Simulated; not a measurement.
**NiRh: the effect of functional**

The system is NiRh.

```xyz
2
Lattice="1.2964 0.7485 4.0561 -1.2964 0.7485 4.0561 0.0000 -1.4969 4.0561" Properties=species:S:1:pos:R:3 pbc="T T T"
Rh    0.0000    0.0000    6.0842
Ni    0.0000    0.0000    0.0000
```

The cell comes from a database or a generator and needn't be the stable form of this composition.

The cell isn't the ideal one: volume scaled by 0.96.

Alike in all runs:

* Program: an electronic-structure code
* Task: single point
* Potentials or basis: all-electron LAPW, scalar-relativistic
* Cutoff: 310 eV (chosen from the basis error)
* Basis error allowed: 0.001 eV/atom
* k mesh: 12 × 12 × 12
* Occupations: fermi-dirac, width 0.05 eV
* Spin: collinear spin, ferromagnetic start
* Starting moments: [0.6, 1.0] μB

```csv
functional,pressure (GPa),moment (μB)
LDA,0.1,0.00
PBEsol,7.3,0.00
r2SCAN,?,?
```

What does the run with functional r2SCAN give?

Pressure 15.4 GPa; moment 1.60 μB.

Caveats: the starting moments weren't kept (some runs).

Wall-clock times with 2 atoms in the input: LDA single point, 88 s; r2SCAN single point, 2.2 min; PBEsol single point, 2.4 min. They ran on 2 threads of Arm Neoverse V1. The times give a sense of scale, and aren't a controlled comparison. The hosts were shared, so the times are rough. The program was a development build.
